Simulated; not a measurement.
**PbSe: stress in a strained cell**

Aim: deform PbSe (equal xx and yy strain of +2 %) and compute stress, forces and field gradients with LAPW, PAW and all-electron datasets made for the crystal.

Computed with an electronic-structure code (DFT PBEsol, scalar-relativistic, unless a step's input says otherwise).

### 1 Starting point

Symmetry: Fm-3m, No. 225, cubic system. Conventional cell: a = 6.124 Å, b = 6.124 Å, c = 6.124 Å, α = 90.00°, β = 90.00°, γ = 90.00°. Pb (site symmetry m-3m) is surrounded by 6 Se at 3.06 Å. Se (site symmetry m-3m) is surrounded by 6 Pb at 3.06 Å.

Coordinates:

```
CELL_PARAMETERS angstrom
0.00000 3.06215 3.06215
3.06215 0.00000 3.06215
3.06215 3.06215 0.00000
ATOMIC_POSITIONS crystal
Pb 0.00000 0.00000 0.00000
Se 0.50000 0.50000 0.50000
```

Atoms are numbered in the order of the input: Pb1, Se2.

### 2 The deformed structure

Space group Fm-3m before, I4/mmm after.

### 3 All-electron LAPW

Contents of input.yaml:

```yaml
crystal:
  lattice:
    - [0.0, 3.123393, 3.06215]
    - [3.123393, 0.0, 3.06215]
    - [3.123393, 3.123393, 0.0]
  atoms:
    - { symbol: Pb, position: [0.0, 0.0, 0.0] }
    - { symbol: Se, position: [0.5, 0.5, 0.5] }
kpoints:
  mp_grid: { grid: [7, 7, 7] }
  band_path:
    path:
      - [0.0, 0.0, 0.0]
      - [0.0, 0.5, 0.5]
      - [0.25, 0.75, 0.5]
      - [0.0, 0.5, 0.0]
      - [0.0, 0.0, 0.0]
      - [0.5, 0.5, 0.0]
      - [0.38005, 0.61995, 0.0]
      - [-0.38005, 0.38005, 0.0]
      - [0.0, 0.0, 0.0]
    npoints: 5
scf:
  occupations: { method: fermi_dirac, width: 0.02 }
hamiltonian:
  xc: pbesol
  pseudopotentials: { kind: all_electron, lapw: { basis_error: 0.0005 } }
output:
  forces: true
  stress: true
  eigenvalues: true
```

Command:

```bash
$ dft run input.yaml --threads 1 --pin off --max-ram 3072MiB --backend cpu --events-out ev --progress --plain --runs-dir out
```

Log, shortened:

```text
LAPW: plane waves up to 7.311 Å⁻¹, error target 5.0e-4 eV per atom; small_component_spin mean_spin; Se in spheres of 1.445 Å, 24 of its electrons in bands, Dirac shells []; Pb in spheres of 1.617 Å, 36 of its electrons in bands, Dirac shells []
[...]
Pseudopotentials: kind: all_electron
Pseudopotential: Pb, LAPW, valence charge 36, Koelling and Harmon's equation, gaussian nucleus
Pseudopotential: Se, LAPW, valence charge 24, Koelling and Harmon's equation, gaussian nucleus
Functional definition: PBEsol
[...]
Crystal: 2 atoms, lattice volume = 59.746 Å³
Basis set: ecut = 203.6463409174238 eV, 395 PW (Γ), exchange–correlation at level 2
Bands: 36, of which v1, the nominal top of the filled ones, is band 30 counted from 1 (29 counted from 0)
Symmetry: 16 space group operations
Space group: I4/mmm (ITA 139), of the structure as read, at distance tolerance 3.9e-5 Å
k-points: 40 of 343
[...]
SCF iter   1: F=—  HF=-633997.301909 eV  |F-HF|=—  |Δ(HF+E_count)|=         —  Δρ=2.37e-2  dr2=8.39e-1  ethr=1.40e-3  ⟨swp⟩=2.0  Hψ=8854  notcnv=0
[...]
SCF iter   7: F=-633997.010900 eV  HF=-633997.010900 eV  |F-HF|=5.23e-8  |Δ(HF+E_count)|=   3.15e-7  Δρ=7.43e-6  dr2=7.64e-8  ethr=9.98e-10  ⟨swp⟩=2.0  Hψ=4280  notcnv=0
[...]
NSCF: frozen V_eff on 41 k-points
SCF converged after 7 iterations
Free energy (F): -633997.010900 eV
[...]
E sigma→0 (E₀):  -633997.010900 eV
Fermi energy:    11.008959 eV
[...]
--- Forces (eV/Å), atoms counted from 1 ---
  atom   1  Pb     0.00000000     0.00000000    -0.00000000
  atom   2  Se    -0.00000000     0.00000000     0.00000000
[...]
--- Stress (GPa, compression-positive) ---
       -3.075084       0.000000       0.000000
        0.000000      -3.075084       0.000000
        0.000000       0.000000      -1.046207
  P = ⅓ Tr σ = -2.3988 GPa (-23.988 kbar)
--- Band table (eV; the first three rows and the last of 40) ---
[...]
```

It took 22 s on 1 thread of Intel Xeon Platinum 8488C (Sapphire Rapids), shared host; peak memory 0.38 GiB.

Read from it: pressure -2.40 GPa; gap 0.32 eV, direct at N.

### 4 Frozen-core PAW

Contents of input.yaml:

```yaml
crystal:
  lattice:
    - [0.0, 3.123393, 3.06215]
    - [3.123393, 0.0, 3.06215]
    - [3.123393, 3.123393, 0.0]
  atoms:
    - { symbol: Pb, position: [0.0, 0.0, 0.0] }
    - { symbol: Se, position: [0.5, 0.5, 0.5] }
kpoints:
  mp_grid: { grid: [7, 7, 7] }
scf:
  occupations: { method: fermi_dirac, width: 0.02 }
hamiltonian:
  xc: pbesol
  pseudopotentials: { kind: paw }
output:
  forces: true
  stress: true
  eigenvalues: true
  efg: { contact_densities: true }
```

Command:

```bash
$ dft run input.yaml --threads 1 --pin off --max-ram 3072MiB --backend cpu --events-out ev --progress --plain --runs-dir out
```

Log, shortened:

```text
Pb: output.efg is read without spin–orbit coupling, which moves field gradients at and beside such atoms by some per cent and up to a factor of two; PAW files take it under magnetization.noncollinear and magnetization.spin_orbit
[...]
Pseudopotentials: kind: paw
Pseudopotential: Pb, paw, valence charge 14, recommended cutoff 420 eV (normal)
Pseudopotential: Se, paw, valence charge 16, recommended cutoff 420 eV (normal)
[... 1 set-up line as earlier in the session ...]
[...]
Crystal: 2 atoms, lattice volume = 59.746 Å³
Basis set: ecut = 420 eV, 1195 PW (Γ), exchange–correlation on 60×60×60 points (8 copies of the dense FFT grid, shifted against one another)
Bands: 19, of which v1, the nominal top of the filled ones, is band 15 counted from 1 (14 counted from 0)
[... 2 set-up lines as earlier in the session ...]
k-points: 40 of 343
[...]
  atom   1  Pb     0.00000000    -0.00000000     0.00000000
  atom   2  Se    -0.00000000     0.00000000     0.00000000
[...]
--- Stress (GPa, compression-positive) ---
       -3.080445       0.000000       0.000000
        0.000000      -3.080445       0.000000
        0.000000       0.000000      -1.050723
  P = ⅓ Tr σ = -2.4039 GPa (-24.039 kbar)
--- PAW observables at the nuclei: V_zz in 10²¹ V/m², potentials from the cell's mean, atoms counted from 1 ---
  atom   1  Pb V_zz =    -6.270827   η = 0.0000   by run symmetry: allowed
            electrostatic potential = -17477.561702 V   contact ρ = 16511956.612408 e/Å³
  atom   2  Se V_zz =    -0.394363   η = 0.0000   by run symmetry: allowed
            electrostatic potential = -4711.978030 V   contact ρ = 262402.274151 e/Å³
--- Band table (eV; the first three rows and the last of 40) ---
  k-point 0: bands = ["-38.9154", "-38.9145", "-38.9130", "-38.9130", "-38.9126", "-8.4878", "-8.4867", "-8.4827", "-8.4827", "-8.4772", "-5.0604", "1.8281", "6.4028", "6.5795", "6.5795", "12.6570", "12.6570", "13.0997", "14.7152"]
[...]
```

It took 6.9 s on 1 thread of Intel Xeon Platinum 8488C (Sapphire Rapids), shared host; peak memory 0.47 GiB.

Result: pressure -2.40 GPa; gap on the k mesh 0.85 eV (an odd mesh misses the zone boundary); Vzz Pb1 -6.27 (η = 0.00), Se2 -0.39 (η = 0.00) (10²¹ V/m²).

### 5 All-electron PAW on datasets made for the crystal

Edit input.yaml of step 4 so:

```diff
@@ -14,3 +14,3 @@
   xc: pbesol
-  pseudopotentials: { kind: paw }
+  pseudopotentials: { kind: all_electron, datasets: crystal }
 output:
```

Command:

```bash
$ dft run input.yaml --threads 1 --pin off --max-ram 3072MiB --backend cpu --events-out ev --progress --plain --runs-dir out
```

Log, shortened:

```text
[...]
Pb: output.efg is read without spin–orbit coupling, which moves field gradients at and beside such atoms by some per cent and up to a factor of two; PAW files take it under magnetization.noncollinear and magnetization.spin_orbit
[...]
[... 1 set-up line as earlier in the session ...]
Pseudopotential: Pb, paw, valence charge 14, recommended cutoff 240 eV (normal), Koelling and Harmon's equation, gaussian nucleus
Pseudopotential: Se, paw, valence charge 6, recommended cutoff 240 eV (normal), Koelling and Harmon's equation, gaussian nucleus
[... 1 set-up line as earlier in the session ...]
[...]
Crystal: 2 atoms, lattice volume = 59.746 Å³
Basis set: ecut = 240 eV, 531 PW (Γ), exchange–correlation on 48×48×48 points (8 copies of the dense FFT grid, shifted against one another)
Bands: 14, of which v1, the nominal top of the filled ones, is band 10 counted from 1 (9 counted from 0)
[... 1 set-up line as earlier in the session ...]
[...]
--- Forces (eV/Å), atoms counted from 1 ---
  atom   1  Pb     0.00000000    -0.00000000     0.00000000
  atom   2  Se    -0.00000000     0.00000000     0.00000000
[...]
--- Stress (GPa, compression-positive) ---
       -3.076597       0.000000       0.000000
        0.000000      -3.076597       0.000000
        0.000000       0.000000      -1.047667
  P = ⅓ Tr σ = -2.4003 GPa (-24.003 kbar)
--- PAW observables at the nuclei: V_zz in 10²¹ V/m², potentials from the cell's mean, atoms counted from 1 ---
  atom   1  Pb V_zz =    -6.392907   η = -0.0000   by run symmetry: allowed
            electrostatic potential = -17474.408047 V   contact ρ = 16500481.331935 e/Å³
  atom   2  Se V_zz =    -0.398224   η = 0.0000   by run symmetry: allowed
            electrostatic potential = -4710.340249 V   contact ρ = 262470.254540 e/Å³
--- Band table (eV; the first three rows and the last of 40) ---
  k-point 0: bands = ["-5.8708", "-5.8700", "-5.8669", "-5.8669", "-5.8622", "-2.4393", "4.4508", "9.0237", "9.2006", "9.2006", "15.2782", "15.2782"]
[...]
```

Wall time 6.4 s (1 thread of Intel Xeon Platinum 8488C (Sapphire Rapids), shared host); peak memory 0.44 GiB.

Read from it: pressure -2.40 GPa; gap on the k mesh 0.85 eV (an odd mesh misses the zone boundary); Vzz Pb1 -6.39 (η = 0.00), Se2 -0.40 (η = 0.00) (10²¹ V/m²).

### 6 Side by side

Stress (GPa, compression positive):

```tsv
method	xx	yy	zz	yz	xz	xy
LAPW	-3.08	-3.08	-1.05	0.00	0.00	0.00
PAW	-3.08	-3.08	-1.05	0.00	0.00	0.00
crystal datasets	-3.08	-3.08	-1.05	0.00	0.00	0.00
```

```
          method  pressure (GPa)  gap on the k mesh (eV)  Vzz Pb1 (10²¹ V/m²)  Vzz Se2 (10²¹ V/m²)  SCF cycles, all passes
            LAPW           -2.40                    0.85                    –                    –                       7
             PAW           -2.40                    0.85                -6.27                -0.39                       6
crystal datasets           -2.40                    0.85                -6.39                -0.40                       8
```

### 7 What came out

| quantity | value |
| --- | --- |
| pressure | LAPW -2.40, PAW -2.40, crystal datasets -2.40 GPa |
| largest shear or deviatoric stress (LAPW) | 1.35 GPa |

The largest part of the stress beyond the pressure is 1.35 GPa in size, in the zz component; the atoms are carried along and not relaxed. No run of the undeformed cell stands beside it, so the pressure holds what the given cell had before the change. PAW: stress within 0.01 GPa of LAPW. Crystal datasets: stress within 0.01 GPa of LAPW. Spin-orbit coupling is left out, though the cell holds Pb; in elements this heavy it can shift bands and gaps by tenths of an eV.

The gaps are Kohn-Sham values of a semilocal functional, not quasiparticle or optical gaps. Such gaps usually fall short of the measured ones; spin-orbit coupling, left out here, narrows gaps with Pb, so the two errors partly cancel.
